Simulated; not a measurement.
# BGeHF (quartet): one geometry, many settings

What do other methods and options give for BGeHF (quartet) at this geometry, and how long do they take?

Computed with an electronic-structure code, Gaussian basis. Level: the settings change from run to run.

24 further runs of the same task are left out: 1 for a mislabelled method, 10 that didn't finish, 13 set aside as unsound or not needed.

### 1 The system

The geometry is a PBE0/def2-TZVP stationary point (not a proven minimum) of the parent state, kept for this charge and spin. No spin-orbit coupling is included. The filled d shell of Ge may be among the frozen orbitals whatever the setting's name suggests; the logs give the count.

4 atoms, charge 0, spin multiplicity 4.

Atoms are counted from 1 here; the program's logs count them from 0.

Bond lengths: F1–B2 1.300 Å, B2–Ge3 1.934 Å, B2–H4 1.371 Å, Ge3–H4 1.864 Å. Angles: F1–B2–Ge3 176.3°, F1–B2–H4 117.6°, Ge3–B2–H4 66.2°, B2–Ge3–H4 42.3°, B2–H4–Ge3 71.6°.

### 2 BCCD on UHF/STO-3G

File in.yaml:

```yaml
crystal:
  periodic: [false, false, false]
  atoms:
    - {symbol: F, position_ang: [0.000012, -0.353366, 1.600203]}
    - {symbol: B, position_ang: [-0.000026, -0.288012, 0.301824]}
    - {symbol: Ge, position_ang: [0.000005, -0.316084, -1.631542]}
    - {symbol: H, position_ang: [0.000009, 0.957462, -0.270485]}
basis:
  gaussian: {orbitals: STO-3G, point_charges: [{charge: -0.50, position_ang: [3.676, 0.368, 0.056]}]}
magnetization: {spin_polarized: true, initial_magnetization: 3}
correlation: {method: bccd, electrons: outside_noble_gas, diis_vectors: 4}
```

Started as:

```console
$ dft run in.yaml --threads 1 --pin off --events-out ev --progress --plain --max-ram 2393MiB
```

What it wrote (excerpt; [...] marks lines left out):

```text
Functional definition: HF
  name "HF"
  cite "Fock, Z. Phys. 61, 126 (1930) doi:10.1007/BF01340294"
  parent pbe
[...]
327 factors; integrals over basis functions are off by at most 6.7e-5 eV
[...]
mean field -59172.38706653 eV, -2174.5451162104 hartree, gradient 2.3e-6 eV, S^2 3.765188; 6 other end points of the search recorded, 0 dependent functions left out
determinant -59172.38706653 eV, -2174.5451162104 hartree, with singles and doubles -59175.16058337 eV, -2174.6470410746 hartree
determinant -59171.56514477 eV, -2174.5149111429 hartree, with singles and doubles -59173.98170309 eV, -2174.6037180233 hartree
determinant -59169.72164681 eV, -2174.4471638425 hartree, with singles and doubles -59172.76767368 eV, -2174.5591032654 hartree
16 core orbitals not correlated, not the lowest: weight in the atoms' cores, before any rotation towards them, 0.528 or more for the frozen orbitals, at most 0.423 for the correlated occupied ones
reference -59172.38706653 eV, -2174.5451162104 hartree; 9, 6 occupied and 4, 7 virtual orbitals, 327 factors
second order -2.11015331 eV of doubles, -0.00000000 eV of singles
cycle   1  -2.75069633 eV  change    2.3e-2 eV  update   1.5e-2
[...]
cycle  12  -2.73873115 eV  change   -6.7e-6 eV  update   1.7e-5
Total energy: -59175.12579767 eV, -2174.6457627236 hartree
```

Wall time 1.4 s (1 thread of Intel Xeon, shared host).

From the report: ⟨S²⟩ of the determinant 3.765 (pure quartet: 3.75); correlation -2.7387 eV; largest double amplitude 0.10.

### 3 BCCD(T) on UHF/cc-pVDZ

Changes to in.yaml since step 2:

```diff
@@ -8,4 +8,6 @@
 basis:
-  gaussian: {orbitals: STO-3G, point_charges: [{charge: -0.50, position_ang: [3.676, 0.368, 0.056]}]}
+  gaussian: {orbitals: cc-pVDZ}
 magnetization: {spin_polarized: true, initial_magnetization: 3}
-correlation: {method: bccd, electrons: outside_noble_gas, diis_vectors: 4}
+correlation: {method: bccd_t, electrons: outside_noble_gas}
+accuracy: high
+scf: {lower_state_search: off}
```

Same command.

What it wrote (excerpt; [...] marks lines left out):

```text
Functional definition: HF
  name "HF"
  cite "Fock, Z. Phys. 61, 126 (1930) doi:10.1007/BF01340294"
  parent pbe
[...]
1237 factors; integrals over basis functions are off by at most 4.5e-9 eV
[...]
mean field -59862.68970986 eV, -2199.9132704490 hartree, gradient 6.3e-8 eV, S^2 3.764180; 0 other end points of the search recorded, 0 dependent functions left out
16 core orbitals not correlated, not the lowest: weight in the atoms' cores, before any rotation towards them, 0.997 or more for the frozen orbitals, at most 0.003 for the correlated occupied ones
reference -59862.68970986 eV, -2199.9132704490 hartree; 9, 6 occupied and 35, 38 virtual orbitals, 1237 factors
second order -8.73256930 eV of doubles, -0.00000000 eV of singles
cycle   1  -9.05585741 eV  change   -3.2e-1 eV  update   9.1e-2
[...]
cycle  31  -9.39295163 eV  change  -6.0e-10 eV  update   1.6e-9
perturbative correction -0.29861946 eV, -0.0109740629 hartree
Total energy: -59872.38128096 eV, -2200.2694291176 hartree
Checks for a lower state left out: stability, starts, cluster_reference, orbital_swaps, neighbouring_geometries, increment
```

It took 11 s on 1 thread of Intel Xeon, shared host; peak memory 0.32 GiB.

From the report: ⟨S²⟩ of the determinant 3.764 (pure quartet: 3.75); correlation -9.6916 eV; largest double amplitude 0.08.

### 4 CCSD(T)/6-31G

Changes to in.yaml since step 3:

```diff
@@ -8,6 +8,6 @@
 basis:
-  gaussian: {orbitals: cc-pVDZ}
+  gaussian: {orbitals: 6-31G}
 magnetization: {spin_polarized: true, initial_magnetization: 3}
-correlation: {method: bccd_t, electrons: outside_noble_gas}
-accuracy: high
-scf: {lower_state_search: off}
+hamiltonian: {xc: {name: r2SCAN}}
+correlation: {method: ccsd_t, electrons: outside_noble_gas}
+output: {forces: true}
```

Same command.

What it wrote (excerpt; [...] marks lines left out):

```text
Functional definition: r2SCAN
  name "r2SCAN"
  cite "Furness, Kaplan, Ning, Perdew & Sun, J. Phys. Chem. Lett. 11, 8208 (2020) doi:10.1021/acs.jpclett.0c02405"
  cite "Furness, Kaplan, Ning, Perdew & Sun, J. Phys. Chem. Lett. 11, 9248 (2020) doi:10.1021/acs.jpclett.0c03077"
  parent r2scan
[...]
483 factors; integrals over basis functions are off by at most 3.7e-4 eV
[...]
mean field -59910.71612734 eV, -2201.6782087380 hartree, gradient 5.0e-6 eV, S^2 3.754830; 2 other end points of the search recorded, 0 dependent functions left out
16 core orbitals not correlated, not the lowest: weight in the atoms' cores, before any rotation towards them, 0.997 or more for the frozen orbitals, at most 0.001 for the correlated occupied ones
reference -59852.11766258 eV, -2199.5247548775 hartree; 9, 6 occupied and 24, 27 virtual orbitals, 483 factors
second order -6.02227479 eV of doubles, -0.39916644 eV of singles
cycle   1  -6.05929918 eV  change    3.4e-1 eV  update   1.1e-1
[...]
cycle  17  -6.48147899 eV  change    8.6e-7 eV  update   6.3e-7
perturbative correction -0.21283616 eV, -0.0078215845 hartree
[...]
Total energy: -59858.81197773 eV, -2199.7707664217 hartree
Atom 0 at     0.000012    -0.353366     1.600203 Å, force     0.000034    -1.413817     3.272728 eV/Å
Atom 1 at    -0.000026    -0.288012     0.301824 Å, force     0.000086     4.993554    -1.947647 eV/Å
Atom 2 at     0.000005    -0.316084    -1.631542 Å, force     0.000012    -2.979672    -4.815522 eV/Å
Atom 3 at     0.000009     0.957462    -0.270485 Å, force    -0.000132    -0.600066     3.490441 eV/Å
Dipole moment:    -0.000005     0.159782    -0.059779 e Å
```

Run time: 12 s. Hardware: 1 thread of Intel Xeon, shared host.

From the report: ⟨S²⟩ of the determinant 3.755 (pure quartet: 3.75); correlation -6.6943 eV; T1 0.030; largest double amplitude 0.08. The orbitals are Kohn-Sham ones, so correlation energy and T1 don't compare with those on Hartree-Fock orbitals.

### 5 CASCI(3,4)/STO-3G

File in.yaml:

```yaml
crystal:
  periodic: [false, false, false]
  atoms:
    - {symbol: F, position_ang: [0.000012, -0.353366, 1.600203]}
    - {symbol: B, position_ang: [-0.000026, -0.288012, 0.301824]}
    - {symbol: Ge, position_ang: [0.000005, -0.316084, -1.631542]}
    - {symbol: H, position_ang: [0.000009, 0.957462, -0.270485]}
basis:
  gaussian: {orbitals: STO-3G}
magnetization: {spin_polarized: false, initial_magnetization: 3}
correlation: {active_space: {window: {electrons: 3, orbitals: 4}, fixed_orbitals: true}}
accuracy: high
scf: {lower_state_search: full}
output: {forces: true}
```

The command is unchanged.

What it wrote (excerpt; [...] marks lines left out):

```text
Functional definition: HF
  name "HF"
  cite "Fock, Z. Phys. 61, 126 (1930) doi:10.1007/BF01340294"
  parent pbe
[...]
427 factors; integrals over basis functions are off by at most 3.5e-8 eV
[...]
mean field -59172.25454770 eV, -2174.5402462333 hartree, gradient 1.7e-8 eV, S^2 3.750000; 10 other end points of the search recorded, 0 dependent functions left out
reference -59172.25454770 eV, -2174.5402462333 hartree; 25, 22 occupied and 4, 7 virtual orbitals, 427 factors
state -59172.25454770 eV, -2174.5402462333 hartree
[...]
Total energy: -59172.25454770 eV, -2174.5402462333 hartree
Atom 0 at     0.000012    -0.353366     1.600203 Å, force    -0.000105    -1.173339    -0.158295 eV/Å
Atom 1 at    -0.000026    -0.288012     0.301824 Å, force     0.000383     6.540146    -4.357419 eV/Å
Atom 2 at     0.000005    -0.316084    -1.631542 Å, force    -0.000096    -3.624098    -0.664355 eV/Å
Atom 3 at     0.000009     0.957462    -0.270485 Å, force    -0.000183    -1.742708     5.180070 eV/Å
Dipole moment:    -0.000008     0.065862    -0.180636 e Å
```

Wall time 1.7 s (1 thread of Intel Xeon, shared host).

From the report: 4 determinants; active occupations 1.00, 1.00, 1.00, 0.00. With so small a space the active step adds no correlation: the energy is the mean field's.

### 6 HF/6-31G

File in.yaml:

```yaml
crystal:
  periodic: [false, false, false]
  atoms:
    - {symbol: F, position_ang: [0.000012, -0.353366, 1.600203]}
    - {symbol: B, position_ang: [-0.000026, -0.288012, 0.301824]}
    - {symbol: Ge, position_ang: [0.000005, -0.316084, -1.631542]}
    - {symbol: H, position_ang: [0.000009, 0.957462, -0.270485]}
basis:
  gaussian: {orbitals: 6-31G}
magnetization: {spin_polarized: true, initial_magnetization: 3}
hamiltonian: {xc: hf}
output: {forces: true, orbitals: {seedname: orbitals}}
```

Launched as before.

What it wrote (excerpt; [...] marks lines left out):

```text
Functional definition: HF
  name "HF"
  cite "Fock, Z. Phys. 61, 126 (1930) doi:10.1007/BF01340294"
  parent pbe
[...]
483 factors; integrals over basis functions are off by at most 3.7e-4 eV
[...]
mean field -59852.76210827 eV, -2199.5484378195 hartree, gradient 2.4e-5 eV, S^2 3.768111; 3 other end points of the search recorded, 0 dependent functions left out
[...]
reference -59852.76210827 eV, -2199.5484378195 hartree; 25, 22 occupied and 24, 27 virtual orbitals, 483 factors
Total energy: -59852.76210827 eV, -2199.5484378195 hartree
Atom 0 at     0.000012    -0.353366     1.600203 Å, force    -0.000015    -1.315678     2.076758 eV/Å
Atom 1 at    -0.000026    -0.288012     0.301824 Å, force     0.000167     5.474230    -1.392888 eV/Å
Atom 2 at     0.000005    -0.316084    -1.631542 Å, force    -0.000004    -3.072940    -4.586912 eV/Å
Atom 3 at     0.000009     0.957462    -0.270485 Å, force    -0.000148    -1.085612     3.903042 eV/Å
Dipole moment:    -0.000011     0.152696    -0.137577 e Å
```

Run time: 2.2 s. Hardware: 1 thread of Intel Xeon, shared host.

From the report: ⟨S²⟩ of the determinant 3.768 (pure quartet: 3.75).

### 7 NEVPT4(SD)(7,8)/STO-3G

Changes to in.yaml since step 6:

```diff
@@ -8,5 +8,4 @@
 basis:
-  gaussian: {orbitals: 6-31G}
-magnetization: {spin_polarized: true, initial_magnetization: 3}
-hamiltonian: {xc: hf}
-output: {forces: true, orbitals: {seedname: orbitals}}
+  gaussian: {orbitals: STO-3G}
+magnetization: {spin_polarized: false, initial_magnetization: 3}
+correlation: {method: fic_nevpt4_sd, electrons: outside_noble_gas, active_space: {window: {electrons: 7, orbitals: 8}}}
```

The command is unchanged.

What it wrote:

```text
Functional definition: HF
  name "HF"
  cite "Fock, Z. Phys. 61, 126 (1930) doi:10.1007/BF01340294"
  parent pbe
  exchange = exact_x
  correlation = 0
327 factors; integrals over basis functions are off by at most 6.7e-5 eV
mean field evaluation 1: about -59170.0177 eV, gradient 1.9e1 eV
mean field evaluation 2: about -59170.0683 eV, gradient 1.9e1 eV
mean field evaluation 4: about -59172.0179 eV, gradient 2.1e0 eV
mean field evaluation 8: about -59172.1950 eV, gradient 4.8e-1 eV
mean field evaluation 16: about -59172.2543 eV, gradient 1.5e-6 eV
mean field evaluation 32: about -59172.2438 eV, gradient 5.6e-1 eV
mean field -59172.25430155 eV, -2174.5402371874 hartree, gradient 1.5e-6 eV, S^2 3.750000; 4 other end points of the search recorded, 0 dependent functions left out
reference -59172.25430155 eV, -2174.5402371874 hartree; 25, 22 occupied and 4, 7 virtual orbitals, 327 factors
state -59173.85793500 eV, -2174.5991696298 hartree
state -59173.85793500 eV, -2174.5991696298 hartree; corrected -59175.12948824 eV, -2174.6458983493 hartree
Total energy: -59175.12948824 eV, -2174.6458983493 hartree
```

Run time: 4.6 s. Hardware: 1 thread of Intel Xeon, shared host; peak memory 0.27 GiB.

From the report: 1,568 determinants; active occupations 1.97, 1.94, 1.01, 1.00, 0.98, 0.04, 0.03, 0.03.

### 8 CCSD on UHF/cc-pVDZ

File in.yaml:

```yaml
crystal:
  periodic: [false, false, false]
  atoms:
    - {symbol: F, position_ang: [0.000012, -0.353366, 1.600203]}
    - {symbol: B, position_ang: [-0.000026, -0.288012, 0.301824]}
    - {symbol: Ge, position_ang: [0.000005, -0.316084, -1.631542]}
    - {symbol: H, position_ang: [0.000009, 0.957462, -0.270485]}
basis:
  gaussian: {orbitals: cc-pVDZ}
magnetization: {spin_polarized: true, initial_magnetization: 3}
correlation: {method: ccsd, electrons: outside_noble_gas}
```

Launched as before.

What it wrote (excerpt; [...] marks lines left out):

```text
Functional definition: HF
  name "HF"
  cite "Fock, Z. Phys. 61, 126 (1930) doi:10.1007/BF01340294"
  parent pbe
[...]
631 factors; integrals over basis functions are off by at most 1.1e-3 eV
[...]
mean field -59862.68959396 eV, -2199.9132661896 hartree, gradient 2.1e-6 eV, S^2 3.764180; 12 other end points of the search recorded, 0 dependent functions left out
determinant -59862.68959396 eV, -2199.9132661896 hartree, with singles and doubles -59872.11105484 eV, -2200.2594984908 hartree
determinant -59861.91233446 eV, -2199.8847024298 hartree, with singles and doubles -59871.08930886 eV, -2200.2219500185 hartree
determinant -59860.50633964 eV, -2199.8330330734 hartree, with singles and doubles -59870.02662030 eV, -2200.1828969345 hartree
determinant -59859.87716686 eV, -2199.8099114000 hartree, with singles and doubles -59869.43417313 eV, -2200.1611249026 hartree
determinant -59859.51138720 eV, -2199.7964692453 hartree, with singles and doubles -59868.70208449 eV, -2200.1342211413 hartree
determinant -59859.20488902 eV, -2199.7852056450 hartree, with singles and doubles -59868.49845689 eV, -2200.1267379651 hartree
16 core orbitals not correlated, not the lowest: weight in the atoms' cores, before any rotation towards them, 0.997 or more for the frozen orbitals, at most 0.003 for the correlated occupied ones
reference -59862.68959396 eV, -2199.9132661896 hartree; 9, 6 occupied and 35, 38 virtual orbitals, 631 factors
second order -8.73254608 eV of doubles, -0.00000000 eV of singles
cycle   1  -9.42253440 eV  change   -1.1e-3 eV  update   2.2e-3
[...]
cycle  10  -9.42343838 eV  change   -1.6e-5 eV  update   4.7e-6
Total energy: -59872.11303234 eV, -2200.2595711628 hartree
```

Wall time 13 s (1 thread of Intel Xeon, shared host).

From the report: ⟨S²⟩ of the determinant 3.764 (pure quartet: 3.75); correlation -9.4234 eV; T1 0.020; largest double amplitude 0.08.

### 9 CCSD on ROHF/cc-pVDZ

Changes to in.yaml since step 8:

```diff
@@ -9,3 +9,5 @@
   gaussian: {orbitals: cc-pVDZ}
-magnetization: {spin_polarized: true, initial_magnetization: 3}
+magnetization: {spin_polarized: false, initial_magnetization: 3}
 correlation: {method: ccsd, electrons: outside_noble_gas}
+accuracy: high
+scf: {lower_state_search: off}
```

Launched as before.

What it wrote (excerpt; [...] marks lines left out):

```text
Functional definition: HF
  name "HF"
  cite "Fock, Z. Phys. 61, 126 (1930) doi:10.1007/BF01340294"
  parent pbe
[...]
1237 factors; integrals over basis functions are off by at most 4.5e-9 eV
[...]
mean field -59862.57252829 eV, -2199.9089641055 hartree, gradient 1.7e-8 eV, S^2 3.750000; 0 other end points of the search recorded, 0 dependent functions left out
16 core orbitals not correlated, not the lowest: weight in the atoms' cores, before any rotation towards them, 0.999 or more for the frozen orbitals, at most 0.000 for the correlated occupied ones
reference -59862.57252829 eV, -2199.9089641055 hartree; 9, 6 occupied and 35, 38 virtual orbitals, 1237 factors
second order -8.80868573 eV of doubles, -0.06130766 eV of singles
cycle   1  -9.17328895 eV  change   -3.0e-1 eV  update   9.2e-2
[...]
cycle  30  -9.52937528 eV  change  -1.2e-11 eV  update   1.7e-9
Total energy: -59872.10190357 eV, -2200.2591621878 hartree
Checks for a lower state left out: stability, starts, cluster_reference, orbital_swaps, neighbouring_geometries, increment
```

Run time: 6.5 s. Hardware: 1 thread of Intel Xeon, shared host; peak memory 0.25 GiB.

From the report: correlation -9.5294 eV; T1 0.022; largest double amplitude 0.08.

### 10 CCSD on UHF/cc-pVDZ

Changes to in.yaml since step 9:

```diff
@@ -9,5 +9,5 @@
   gaussian: {orbitals: cc-pVDZ}
-magnetization: {spin_polarized: false, initial_magnetization: 3}
-correlation: {method: ccsd, electrons: outside_noble_gas}
+magnetization: {spin_polarized: true, initial_magnetization: 3}
+correlation: {method: ccsd, electrons: valence}
 accuracy: high
-scf: {lower_state_search: off}
+scf: {omitted_lower_state_checks: [cluster_reference]}
```

Same command.

What it wrote (excerpt; [...] marks lines left out):

```text
Functional definition: HF
  name "HF"
  cite "Fock, Z. Phys. 61, 126 (1930) doi:10.1007/BF01340294"
  parent pbe
[...]
1237 factors; integrals over basis functions are off by at most 4.5e-9 eV
[...]
mean field -59862.68970986 eV, -2199.9132704490 hartree, gradient 6.3e-8 eV, S^2 3.764180; 6 other end points of the search recorded, 0 dependent functions left out
11 core orbitals not correlated: weight in the atoms' cores, before any rotation towards them, 1.000 or more for the frozen orbitals, at most 0.000 for the correlated occupied ones
reference -59862.68970986 eV, -2199.9132704490 hartree; 14, 11 occupied and 35, 38 virtual orbitals, 1237 factors
second order -9.23360848 eV of doubles, -0.00000000 eV of singles
cycle   1  -9.52472384 eV  change   -2.9e-1 eV  update   9.2e-2
[...]
cycle  29  -9.90835737 eV  change  -3.0e-10 eV  update   2.7e-9
Total energy: -59872.59806724 eV, -2200.2773958664 hartree
Checks for a lower state left out: cluster_reference
```

It took 13 s on 1 thread of Intel Xeon, shared host; peak memory 0.33 GiB.

From the report: ⟨S²⟩ of the determinant 3.764 (pure quartet: 3.75); correlation -9.9084 eV; T1 0.016; largest double amplitude 0.08.

### 11 The runs in one table

Where basis and cores are those of an earlier UCCSDT(Q)/cc-pVDZ run (-59872.4331 eV), and the state is the same kind, the miss against it is given.

| level | correlated | functions | energy (eV) | from UCCSDT(Q) (meV) | time |
| --- | --- | --- | --- | --- | --- |
| BCCD on UHF/STO-3G (beside a point charge) | outside noble gas | 29 | -59175.1258 |  | 1.4 s |
| BCCD(T) on UHF/cc-pVDZ | outside noble gas | 60 | -59872.3813 | 51.8 | 11 s |
| CCSD(T)/6-31G (on r2SCAN orbitals) | outside noble gas | 49 | -59858.8120 |  | 12 s |
| CASCI(3,4)/STO-3G |  | 29 | -59172.2545 |  | 1.7 s |
| HF/6-31G |  | 49 | -59852.7621 |  | 2.2 s |
| NEVPT4(SD)(7,8)/STO-3G | outside noble gas | 29 | -59175.1295 |  | 4.6 s |
| CCSD on UHF/cc-pVDZ | outside noble gas | 60 | -59872.1130 | 320.0 | 13 s |
| CCSD on ROHF/cc-pVDZ | outside noble gas | 60 | -59872.1019 | 331.2 | 6.5 s |
| CCSD on UHF/cc-pVDZ | valence | 60 | -59872.5981 |  | 13 s |

### 12 Summary of results

| quantity | value |
| --- | --- |
| runs | 9 |
| quickest | BCCD on UHF/STO-3G (beside a point charge), 1.4 s |
| slowest | CCSD on UHF/cc-pVDZ, 13 s |

What this shows: Total energies in different bases, with other cores or another treatment of relativity can't be set against each other. CCSD on UHF/cc-pVDZ took 9 times as long as BCCD on UHF/STO-3G (beside a point charge); the jobs differ in more than the method. Among the correlated runs with a miss given, it spans +52 to +331 meV.
